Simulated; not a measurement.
# Ga3Pt2: phonon spectrum, part 3 of 4

Aim: for Ga3Pt2, relax the cell, tighten the relaxation for response calculations and test dynamical stability over the zone.

DFT PBEsol, scalar-relativistic, plane waves, PAW. Earlier steps stand in the parts before.

## Step 5: A stricter relaxation, with the smearing for a metal

Response runs need a geometry at rest under their own mesh and occupations; hence this stricter relaxation.

Contents of input.yaml:

```yaml
crystal:
  lattice:
    - [4.2358824532, 0.0, 0.0]
    - [-2.1179412266, 3.6683818119, 0.0]
    - [0.0, 0.0, 5.2369976416]
  atoms:
    - { symbol: Ga, position: [0.0, 0.0, 0.0] }
    - { symbol: Ga, position: [0.3333333333, 0.6666666667, 0.6429865541] }
    - { symbol: Ga, position: [0.6666666667, 0.3333333333, 0.3570134459] }
    - { symbol: Pt, position: [0.3333333333, 0.6666666667, 0.1633752477] }
    - { symbol: Pt, position: [0.6666666667, 0.3333333333, 0.8366247523] }
basis:
  ecutwfc: 420
kpoints:
  mp_grid: { grid: [9, 9, 8] }
hamiltonian:
  xc: pbesol
scf:
  occupations: { method: fermi_dirac, width: 0.15 }
output:
  forces: true
  stress: true
  eigenvalues: true
relax:
  adjacent_minimum: "off"
  f_tol: 0.001
  max_steps: 60
  cell: { stress_tol: 0.01 }
```

Started as:

```
$ dft run input.yaml --threads 4 --pin off --max-ram 10240MiB --backend cpu --events-out ev --progress --plain --runs-dir out
```

The program printed:

```text
Warning: RAYON_NUM_THREADS=4 ignored (pool sized by the plan → 4); use --threads N
band count auto-derived: 46 (N_el = 75.0; filled up to band 38; 45 by the electrons, moments and atoms)
Engine: dft, aarch64-unknown-linux-gnu
Pseudopotentials: kind: paw
Pseudopotential: Ga, paw, valence charge 13, recommended cutoff 420 eV (normal), Ga.paw
Pseudopotential: Pt, paw, valence charge 18, recommended cutoff 420 eV (normal), Pt.paw
Functional definition: PBEsol
  exchange = pbesol_x
  correlation = pbesol_c
Crystal: 5 atoms, lattice volume = 81.377 Å³
Basis set: ecut = 420 eV, 1595 PW (Γ), exchange–correlation on 60×60×72 points (8 copies of the dense FFT grid, shifted against one another)
Bands: 46, of which v1, the nominal top of the filled ones, is band 38 counted from 1 (37 counted from 0)
Symmetry: 12 space group operations
Space group: P-3m1 (ITA 164), of the structure as read, at distance tolerance 4.3e-5 Å
k-points: 81 of 648
Non-local potential: Ga, projectors of the file, l = 0: 2, l = 1: 2, l = 2: 3, l = 3: 1
Non-local potential: Pt, projectors of the file, l = 0: 3, l = 1: 2, l = 2: 2, l = 3: 1
PAW form: soft (Blöchl's): semilocal exchange-correlation on the pseudo side does not see the compensation charge
PAW frozen core: Ga, regenerated for the run's functional, and the local potential with it (the file was generated under x = pbe(κ = 0.804, μ = 0.2195149727645171), c = pbe(β = 0.06672455060314922))
PAW frozen core: Pt, regenerated for the run's functional, and the local potential with it (the file was generated under x = pbe(κ = 0.804, μ = 0.2195149727645171), c = pbe(β = 0.06672455060314922))
PAW one-centre angular grid: Ga, 590 points (default); XC on 64 Gauss nodes
PAW one-centre angular grid: Pt, 590 points (default); XC on 64 Gauss nodes
Initial density: superposition of atomic densities (neutral atoms: chi_scale 0, normalization atom), corrected by the library's trained network
Initial wavefunctions: pseudopotential atomic-orbital guess
Functional: x = pbesol(κ = 0.804, μ = 0.12345679012345678), c = pbesol(β = 0.046)
SCF iter   1: F=—  HF=-36000.338839 eV  |F-HF|=—  |Δ(HF+E_count)|=         —  Δρ=4.63e-3  dr2=1.91e-2  ethr=1.77e-3  ⟨swp⟩=6.4  Hψ=13200  notcnv=0  defer=8
preconditioner: auto → LDOS  [metal: Δε(μ)=0.041 eV  Ē_g=14.413 eV  σ=0.150 eV  W_gap=0.07  n_scr=22 (ndim 8)  ℏωp=31.6 eV  f_vac=0.032  D(μ)=1.06/eV (n_scr^D=2)  β→1.0]
SCF iter   2: F=—  HF=-36000.343940 eV  |F-HF|=—  |Δ(HF+E_count)|=   5.10e-3  Δρ=4.09e-3  dr2=2.54e-2  ethr=2.55e-5  ⟨swp⟩=2.0  Hψ=7680  notcnv=0  defer=27
SCF iter   3: F=—  HF=-36000.334499 eV  |F-HF|=—  |Δ(HF+E_count)|=   9.44e-3  Δρ=8.29e-4  dr2=8.18e-4  ethr=2.55e-5  ⟨swp⟩=2.0  Hψ=6079  notcnv=0  defer=27
SCF iter   4: F=—  HF=-36000.334227 eV  |F-HF|=—  |Δ(HF+E_count)|=   2.72e-4  Δρ=3.03e-4  dr2=9.39e-5  ethr=1.09e-6  ⟨swp⟩=2.0  Hψ=6233  notcnv=0  defer=27
SCF iter   5: F=—  HF=-36000.334189 eV  |F-HF|=—  |Δ(HF+E_count)|=   3.74e-5  Δρ=3.02e-5  dr2=6.64e-7  ethr=1.25e-7  ⟨swp⟩=2.0  Hψ=5859  notcnv=0  defer=23
SCF iter   6: F=-36000.334189 eV  HF=-36000.334189 eV  |F-HF|=3.60e-8  |Δ(HF+E_count)|=   1.46e-7  Δρ=8.50e-6  dr2=3.13e-8  ethr=1.33e-10  ⟨swp⟩=8.1  Hψ=17253  notcnv=0
SCF 1 converged in 6 iterations: F = -36000.334189 eV  dr2 = 3.13e-8
relax step   1: F+E_penalty+E_count = -36000.33418907 eV  Δ(F+E_penalty+E_count) = +0.000e0 eV  max|allowed force component| = 1.926e-2 eV/Å  Δτ_max = 0.0000 Å  P = +0.005 GPa  Ω = 81.377 Å³  (6 SCF iters, dr2 threshold 1.00e-7 eV, accepted)
Crystal: 5 atoms, lattice volume = 81.391 Å³
Initial density: handed on by an earlier stage of this run
Initial wavefunctions: those handed on with the density
iter 1 solved again at ethr=5.72e-8 eV; its pass at ethr=3.10e-3 eV (dr2=4.29e-5 eV) is discarded
SCF iter   1: F=—  HF=-36000.334344 eV  |F-HF|=—  |Δ(HF+E_count)|=         —  Δρ=3.07e-4  dr2=3.59e-5  ethr=5.72e-8  ⟨swp⟩=2.8  Hψ=15695  notcnv=0
preconditioner: auto → LDOS  [metal: Δε(μ)=0.037 eV  Ē_g=14.435 eV  σ=0.150 eV  W_gap=0.06  n_scr=22 (ndim 8)  ℏωp=31.6 eV  f_vac=0.032  D(μ)=1.07/eV (n_scr^D=2)  β→1.0]
SCF iter   2: F=—  HF=-36000.334336 eV  |F-HF|=—  |Δ(HF+E_count)|=   8.00e-6  Δρ=1.47e-4  dr2=4.30e-5  ethr=4.78e-8  ⟨swp⟩=2.0  Hψ=6625  notcnv=0
SCF iter   3: F=—  HF=-36000.334326 eV  |F-HF|=—  |Δ(HF+E_count)|=   1.02e-5  Δρ=4.85e-5  dr2=5.55e-6  ethr=4.78e-8  ⟨swp⟩=2.0  Hψ=6377  notcnv=0
SCF iter   4: F=—  HF=-36000.334325 eV  |F-HF|=—  |Δ(HF+E_count)|=   1.35e-6  Δρ=8.94e-6  dr2=1.61e-7  ethr=7.40e-9  ⟨swp⟩=2.0  Hψ=4703  notcnv=0
SCF iter   5: F=-36000.334325 eV  HF=-36000.334325 eV  |F-HF|=7.12e-9  |Δ(HF+E_count)|=   4.29e-8  Δρ=2.49e-6  dr2=4.09e-9  ethr=1.63e-10  ⟨swp⟩=4.4  Hψ=13413  notcnv=0
SCF 2 converged in 5 iterations: F = -36000.334325 eV  dr2 = 4.09e-9
relax step   2: F+E_penalty+E_count = -36000.33432456 eV  Δ(F+E_penalty+E_count) = -1.355e-4 eV  max|allowed force component| = 5.601e-3 eV/Å  Δτ_max = 0.0017 Å  P = -0.004 GPa  Ω = 81.391 Å³  energy of the carried Pulay correction = -5.677e-6 eV  (5 SCF iters, dr2 threshold 1.22e-7 eV, accepted)
Crystal: 5 atoms, lattice volume = 81.388 Å³
iter 1 solved again at ethr=8.14e-9 eV; its pass at ethr=3.10e-3 eV (dr2=6.10e-6 eV) is discarded
SCF iter   1: F=—  HF=-36000.334362 eV  |F-HF|=—  |Δ(HF+E_count)|=         —  Δρ=1.09e-4  dr2=5.00e-6  ethr=8.14e-9  ⟨swp⟩=3.0  Hψ=16090  notcnv=0
preconditioner: auto → LDOS  [metal: Δε(μ)=0.036 eV  Ē_g=14.436 eV  σ=0.150 eV  W_gap=0.06  n_scr=22 (ndim 8)  ℏωp=31.6 eV  f_vac=0.032  D(μ)=1.07/eV (n_scr^D=2)  β→1.0]
SCF iter   2: F=—  HF=-36000.334353 eV  |F-HF|=—  |Δ(HF+E_count)|=   9.45e-6  Δρ=3.93e-5  dr2=3.13e-6  ethr=6.67e-9  ⟨swp⟩=2.0  Hψ=6606  notcnv=0
SCF iter   3: F=—  HF=-36000.334352 eV  |F-HF|=—  |Δ(HF+E_count)|=   7.76e-7  Δρ=1.62e-5  dr2=5.74e-7  ethr=4.18e-9  ⟨swp⟩=2.0  Hψ=6623  notcnv=0
SCF iter   4: F=—  HF=-36000.334352 eV  |F-HF|=—  |Δ(HF+E_count)|=   1.50e-7  Δρ=3.97e-6  dr2=2.31e-8  ethr=7.66e-10  ⟨swp⟩=2.0  Hψ=4749  notcnv=0
SCF iter   5: F=-36000.334352 eV  HF=-36000.334352 eV  |F-HF|=5.24e-10  |Δ(HF+E_count)|=   6.72e-9  Δρ=7.90e-7  dr2=5.93e-10  ethr=1.64e-11  ⟨swp⟩=4.1  Hψ=13168  notcnv=0
SCF 3 converged in 5 iterations: F = -36000.334352 eV  dr2 = 5.93e-10
relax step   3: F+E_penalty+E_count = -36000.33435164 eV  Δ(F+E_penalty+E_count) = -2.708e-5 eV  max|allowed force component| = 4.371e-3 eV/Å  Δτ_max = 0.0008 Å  P = +0.009 GPa  Ω = 81.388 Å³  energy of the carried Pulay correction = -4.640e-6 eV  (5 SCF iters, dr2 threshold 1.23e-8 eV, accepted)
Crystal: 5 atoms, lattice volume = 81.640 Å³
iter 1 solved again at ethr=4.47e-7 eV; its pass at ethr=3.10e-3 eV (dr2=3.36e-4 eV) is discarded
SCF iter   1: F=—  HF=-36000.333716 eV  |F-HF|=—  |Δ(HF+E_count)|=         —  Δρ=8.69e-4  dr2=3.72e-4  ethr=4.47e-7  ⟨swp⟩=2.1  Hψ=15734  notcnv=0
preconditioner: auto → LDOS  [metal: Δε(μ)=0.043 eV  Ē_g=14.413 eV  σ=0.150 eV  W_gap=0.07  n_scr=22 (ndim 8)  ℏωp=31.6 eV  f_vac=0.032  D(μ)=1.07/eV (n_scr^D=2)  β→1.0]
SCF iter   2: F=—  HF=-36000.333725 eV  |F-HF|=—  |Δ(HF+E_count)|=   8.81e-6  Δρ=5.10e-4  dr2=3.46e-4  ethr=4.47e-7  ⟨swp⟩=2.0  Hψ=6618  notcnv=0
SCF iter   3: F=—  HF=-36000.333624 eV  |F-HF|=—  |Δ(HF+E_count)|=   1.01e-4  Δρ=8.64e-5  dr2=9.98e-6  ethr=4.47e-7  ⟨swp⟩=2.0  Hψ=5388  notcnv=0
SCF iter   4: F=—  HF=-36000.333609 eV  |F-HF|=—  |Δ(HF+E_count)|=   1.44e-5  Δρ=2.35e-5  dr2=5.95e-7  ethr=1.33e-8  ⟨swp⟩=2.0  Hψ=6376  notcnv=0
SCF iter   5: F=—  HF=-36000.333608 eV  |F-HF|=—  |Δ(HF+E_count)|=   8.63e-7  Δρ=6.07e-6  dr2=2.35e-8  ethr=7.93e-10  ⟨swp⟩=2.0  Hψ=6111  notcnv=0
SCF iter   6: F=—  HF=-36000.333608 eV  |F-HF|=—  |Δ(HF+E_count)|=   4.45e-9  Δρ=1.32e-6  dr2=1.52e-9  ethr=3.13e-11  ⟨swp⟩=2.0  Hψ=6134  notcnv=0
SCF iter   7: F=-36000.333608 eV  HF=-36000.333608 eV  |F-HF|=3.78e-10  |Δ(HF+E_count)|=  1.16e-10  Δρ=5.31e-7  dr2=2.57e-10  ethr=1.59e-12  ⟨swp⟩=4.0  Hψ=12810  notcnv=0
SCF 4 converged in 7 iterations: F = -36000.333608 eV  dr2 = 2.57e-10
relax step   4: F+E_penalty+E_count = -36000.33360848 eV  Δ(F+E_penalty+E_count) = +7.432e-4 eV  max|allowed force component| = 3.681e-2 eV/Å  Δτ_max = 0.0053 Å  P = -0.468 GPa  Ω = 81.640 Å³  energy of the carried Pulay correction = -1.060e-4 eV  (7 SCF iters, dr2 threshold 1.19e-9 eV, rejected (line search))
Crystal: 5 atoms, lattice volume = 81.394 Å³
iter 1 solved again at ethr=3.74e-7 eV; its pass at ethr=3.10e-3 eV (dr2=2.80e-4 eV) is discarded
SCF iter   1: F=—  HF=-36000.334448 eV  |F-HF|=—  |Δ(HF+E_count)|=         —  Δρ=7.95e-4  dr2=3.08e-4  ethr=3.74e-7  ⟨swp⟩=2.3  Hψ=15720  notcnv=0
preconditioner: auto → LDOS  [metal: Δε(μ)=0.035 eV  Ē_g=14.435 eV  σ=0.150 eV  W_gap=0.06  n_scr=22 (ndim 8)  ℏωp=31.6 eV  f_vac=0.031  D(μ)=1.07/eV (n_scr^D=2)  β→1.0]
SCF iter   2: F=—  HF=-36000.334453 eV  |F-HF|=—  |Δ(HF+E_count)|=   4.48e-6  Δρ=4.71e-4  dr2=2.81e-4  ethr=3.74e-7  ⟨swp⟩=2.0  Hψ=6618  notcnv=0
SCF iter   3: F=—  HF=-36000.334372 eV  |F-HF|=—  |Δ(HF+E_count)|=   8.10e-5  Δρ=7.71e-5  dr2=7.43e-6  ethr=3.74e-7  ⟨swp⟩=2.0  Hψ=5371  notcnv=0
SCF iter   4: F=—  HF=-36000.334359 eV  |F-HF|=—  |Δ(HF+E_count)|=   1.26e-5  Δρ=2.02e-5  dr2=4.54e-7  ethr=9.91e-9  ⟨swp⟩=2.0  Hψ=6500  notcnv=0
SCF iter   5: F=—  HF=-36000.334355 eV  |F-HF|=—  |Δ(HF+E_count)|=   3.80e-6  Δρ=5.44e-6  dr2=1.93e-8  ethr=6.06e-10  ⟨swp⟩=2.0  Hψ=6113  notcnv=0
SCF iter   6: F=—  HF=-36000.334355 eV  |F-HF|=—  |Δ(HF+E_count)|=   3.52e-9  Δρ=1.22e-6  dr2=1.38e-9  ethr=2.58e-11  ⟨swp⟩=2.0  Hψ=6122  notcnv=0
SCF iter   7: F=—  HF=-36000.334355 eV  |F-HF|=—  |Δ(HF+E_count)|=  3.64e-11  Δρ=4.69e-7  dr2=2.07e-10  ethr=1.84e-12  ⟨swp⟩=2.0  Hψ=6147  notcnv=0
SCF iter   8: F=—  HF=-36000.334355 eV  |F-HF|=—  |Δ(HF+E_count)|=  5.09e-11  Δρ=9.71e-8  dr2=7.98e-12  ethr=1.00e-12  ⟨swp⟩=2.0  Hψ=6113  notcnv=0
SCF iter   9: F=-36000.334355 eV  HF=-36000.334355 eV  |F-HF|=1.46e-11  |Δ(HF+E_count)|=    0.00e0  Δρ=1.30e-8  dr2=1.35e-13  ethr=1.00e-12  ⟨swp⟩=5.0  Hψ=15396  notcnv=0
SCF 5 converged in 9 iterations: F = -36000.334355 eV  dr2 = 1.35e-13
relax step   5: F+E_penalty+E_count = -36000.33435534 eV  Δ(F+E_penalty+E_count) = -3.696e-6 eV  max|allowed force component| = 4.514e-4 eV/Å  Δτ_max = 0.0009 Å  P = +0.002 GPa  Ω = 81.394 Å³  energy of the carried Pulay correction = -6.985e-6 eV  (9 SCF iters, accepted)
Initial wavefunctions: pseudopotential atomic-orbital guess (no wavefunctions were taken with the density)
iter 1 solved again at ethr=3.05e-8 eV; its pass at ethr=3.10e-3 eV (dr2=2.29e-5 eV) is discarded
SCF iter   1: F=—  HF=-36000.334366 eV  |F-HF|=—  |Δ(HF+E_count)|=         —  Δρ=3.49e-6  dr2=1.63e-9  ethr=3.05e-8  ⟨swp⟩=4.0  Hψ=24313  notcnv=0
eigensolver tolerance schedule: the retry pair's looser diagonalisation over-reported the residual by 14042.31 of it (diagonalisation noise at 0.16 of the residual, at the tolerance the schedule requests for it); recorded, not acted on — ethr = c·dr2/N_el stays at c = 1.0e-1
preconditioner: auto → LDOS  [metal: Δε(μ)=0.036 eV  Ē_g=14.435 eV  σ=0.150 eV  W_gap=0.06  n_scr=22 (ndim 8)  ℏωp=31.6 eV  f_vac=0.032  D(μ)=1.07/eV (n_scr^D=2)  β→1.0]
SCF iter   2: F=—  HF=-36000.334356 eV  |F-HF|=—  |Δ(HF+E_count)|=   9.96e-6  Δρ=1.12e-6  dr2=8.41e-10  ethr=2.17e-12  ⟨swp⟩=3.0  Hψ=8289  notcnv=0
SCF iter   3: F=—  HF=-36000.334356 eV  |F-HF|=—  |Δ(HF+E_count)|=  2.40e-10  Δρ=3.70e-7  dr2=1.07e-10  ethr=1.12e-12  ⟨swp⟩=2.0  Hψ=6596  notcnv=0
SCF iter   4: F=-36000.334356 eV  HF=-36000.334356 eV  |F-HF|=7.28e-12  |Δ(HF+E_count)|=  7.28e-12  Δρ=6.32e-8  dr2=1.28e-12  ethr=1.00e-12  ⟨swp⟩=5.2  Hψ=17669  notcnv=0
SCF 6 converged in 4 iterations: F = -36000.334356 eV  dr2 = 1.28e-12
relax step   6: F+E_penalty+E_count = -36000.33435582 eV  Δ(F+E_penalty+E_count) = -4.874e-7 eV  max|allowed force component| = 4.509e-4 eV/Å  Δτ_max = 0.0000 Å  P = +0.002 GPa  Ω = 81.394 Å³  stress off target by 2.23e-3 GPa  SCF on the basis re-selected at this cell (its energy is not comparable with the rows above)  (4 SCF iters)
basis re-selected at this cell: Δ(F+E_penalty+E_count) = -4.874e-7 eV, ΔP = +0.000 GPa vs the last step (what re-selecting the basis moved, of the pressure what is left beyond the Pulay correction that the steps carried, after the strain that the cell walked since its last selection, with what the two solves' SCF thresholds leave and, on support functions, any second-order correction that the steps lacked; it is no measure of the basis error at this ecutwfc). This SCF's stress stands 2.23e-3 GPa from its target on what of the cell is left free (relax.cell.stress_tol is 1.00e-2 GPa) and its largest allowed force component is 4.51e-4 eV/Å (relax.f_tol is 1.00e-3 eV/Å): within both
SCF converged after 4 iterations
Free energy (F): -36000.334356 eV
Harris-Foulkes:  -36000.334356 eV  (|F-HF|=7.28e-12)
Internal energy: -36000.252676 eV  (E = F + TS)
E sigma→0 (E₀):  -36000.293516 eV
Entropy (-TS):   -0.081680 eV (-16.336 meV/atom)
Fermi energy:    15.562364 eV
--- Per-component energies (eV) ---
  E_band       = -446.937633
  E_kinetic    = 1629.068462
  E_local      = -9053.227887  (includes V_loc(G=0)·N_el)
  E_nonlocal   = 1684.361148
  E_hartree    = 3949.137075
  E_xc         = -728.996810
  E_vxc        = -782.941949  (∫ρ·V_xc dr)
  E_paw        = -24484.770268  (= ΣΔE_a)
  E_vpaw       = -1822.471505  (= ΣTr[D̂ρ^β])
  E_aug_tail   = 0.000001  (compensation charges beyond the density's cutoff)
  E_ewald      = -8998.987294
  E_core_change = 3.162896  (= ΣΔE_core)
  E_smearing   = -0.081680  (= −TS)
  E_closure    = 0.000000  (closes the sum)
  Σ components = -36000.334356   (vs F -36000.334356, Δ=0.00e0)
--- Forces (eV/Å), atoms counted from 1 ---
  atom   1  Ga    -0.00000000     0.00000000     0.00000000
  atom   2  Ga    -0.00000000     0.00000000    -0.00006780
  atom   3  Ga     0.00000000    -0.00000000     0.00006780
  atom   4  Pt    -0.00000000    -0.00000000     0.00045093
  atom   5  Pt    -0.00000000     0.00000000    -0.00045093
  max |Σ_I F_I| component: 2.78e-17 eV/Å
--- Stress (GPa, compression-positive) ---
        0.002229      -0.000000       0.000000
       -0.000000       0.002229      -0.000000
        0.000000      -0.000000       0.001666
  P = ⅓ Tr σ = 0.0020 GPa (0.020 kbar)
--- Band table (eV; the first three rows and the last of 81) ---
  k-point 0: bands = ["-83.3410", "-83.3354", "-37.5898", "-37.5655", "-37.5655", "-37.5435", "-37.5182", "-37.5182", "0.3629", "0.3629", "0.4163", "0.4381", "0.4381", "0.4925", "0.5264", "0.5264", "0.5880", "0.5880", "0.6486", "0.6775", "0.6775", "0.7256", "0.7256", "3.9091", "8.1316", "8.9503", "9.9558", "9.9558", "10.8841", "10.8841", "11.8536", "11.8536", "13.0844", "13.0844", "13.4520", "13.8603", "17.2024", "17.4049", "17.4049", "17.8228", "19.8447", "19.8447", "20.6087", "20.8300", "20.8300", "22.6431"]
  k-point 1: bands = ["-83.3410", "-83.3354", "-37.5897", "-37.5655", "-37.5655", "-37.5437", "-37.5183", "-37.5183", "0.3688", "0.3688", "0.4164", "0.4368", "0.4368", "0.5031", "0.5294", "0.5294", "0.5754", "0.5754", "0.6515", "0.6737", "0.6737", "0.7363", "0.7363", "3.9982", "7.7867", "9.1397", "9.9138", "9.9138", "10.8557", "10.8557", "11.9302", "11.9302", "12.8472", "13.0894", "13.0894", "14.6822", "16.8142", "17.4708", "17.4708", "18.1645", "19.8528", "19.8528", "20.3712", "20.7953", "20.7953", "22.3776"]
  k-point 2: bands = ["-83.3410", "-83.3354", "-37.5895", "-37.5655", "-37.5655", "-37.5441", "-37.5183", "-37.5183", "0.3854", "0.3854", "0.4174", "0.4341", "0.4341", "0.5286", "0.5360", "0.5360", "0.5458", "0.5458", "0.6580", "0.6682", "0.6682", "0.7557", "0.7557", "4.2582", "7.1129", "9.4123", "9.8221", "9.8221", "10.7855", "10.7855", "12.1306", "12.1306", "12.3529", "13.0735", "13.0735", "15.2934", "16.7943", "17.6569", "17.6569", "18.6362", "19.8809", "19.8809", "19.9010", "20.7202", "20.7202", "22.0487"]
  k-point 80: bands = ["-83.3382", "-83.3382", "-37.5882", "-37.5882", "-37.5746", "-37.5216", "-37.5216", "-37.5116", "0.4120", "0.4120", "0.4474", "0.4580", "0.4580", "0.5001", "0.5704", "0.5704", "0.5789", "0.6221", "0.6221", "0.6233", "0.6511", "0.6511", "0.7069", "7.7783", "8.4558", "8.4558", "8.9708", "8.9708", "10.3114", "11.1161", "11.1161", "11.1298", "12.1615", "12.8038", "12.8038", "13.3011", "13.4015", "13.4015", "15.9096", "20.9971", "21.1395", "21.1395", "22.6485", "23.1185", "23.1185", "23.7675"]
--- Relaxed structure (5 steps of the walk, 4 accepted, 1 SCFs on fresh bases) ---
  F+E_penalty+E_count = -36000.33435582 eV   max|allowed force component| = 4.509e-4 eV/Å   (the final SCF, on the basis selected at the relaxed cell)
  cell:  # Å, volume = 81.3942 Å³
    - [4.240454281797522, -1.9327703027962237e-32, -4.688657896100433e-19]
    - [-2.120227140898761, 3.6723411316231513, 2.344328948050182e-19]
    - [-5.796782751998111e-19, 6.827326590555775e-33, 5.2268235406042445]
  atoms:
    - { symbol: Ga, position: [-1.4930768862164856e-34, -1.0500160796433214e-34, 8.281097275073516e-21] }
    - { symbol: Ga, position: [0.3333333333333333, 0.6666666666666666, 0.6432756607982921] }
    - { symbol: Ga, position: [0.6666666666666666, 0.3333333333333333, 0.35672433920170815] }
    - { symbol: Pt, position: [0.3333333333333333, 0.6666666666666666, 0.16334503103223613] }
    - { symbol: Pt, position: [0.6666666666666666, 0.3333333333333333, 0.8366549689677639] }
```

Wall time 28 s (4 threads of an Arm CPU, shared host); peak memory 0.65 GiB.

Relaxation path:

| step | E - E(step 1) (eV/cell) | largest force component (eV/Å) | pressure (GPa) | volume (Å³) |
| --- | --- | --- | --- | --- |
| 1 | 0.0000 | 0.0193 | 0.00 | 81.38 |
| 2 | -0.0001 | 0.0056 | 0.00 | 81.39 |
| 3 | -0.0002 | 0.0044 | 0.01 | 81.39 |
| 4 | 0.0006 | 0.0368 | -0.47 | 81.64 |
| 5 | -0.0002 | 0.0005 | 0.00 | 81.39 |
| 6 | -0.0002 | 0.0005 | 0.00 | 81.39 |

Step 1 is the start. Step 6 repeats the geometry before it on a plane-wave basis chosen anew for that cell, so its energy need not be comparable with the rows above. Step 4 was tried and not accepted.

|  | before | after | change |
| --- | --- | --- | --- |
| a (Å) | 4.236 | 4.240 | +0.1 % |
| b (Å) | 4.236 | 4.240 | +0.1 % |
| c (Å) | 5.237 | 5.227 | -0.2 % |
| volume (Å³/atom) | 16.28 | 16.28 | 0.0 % |
| shortest distance (Å) | 2.512 | 2.509 | -0.1 % |
| space group (0.01 Å) | P-3m1 | P-3m1 | same |

The run keeps the 12 symmetry operations of the start, so it could not have lowered the symmetry.

(Continued in part 4 of 4.)
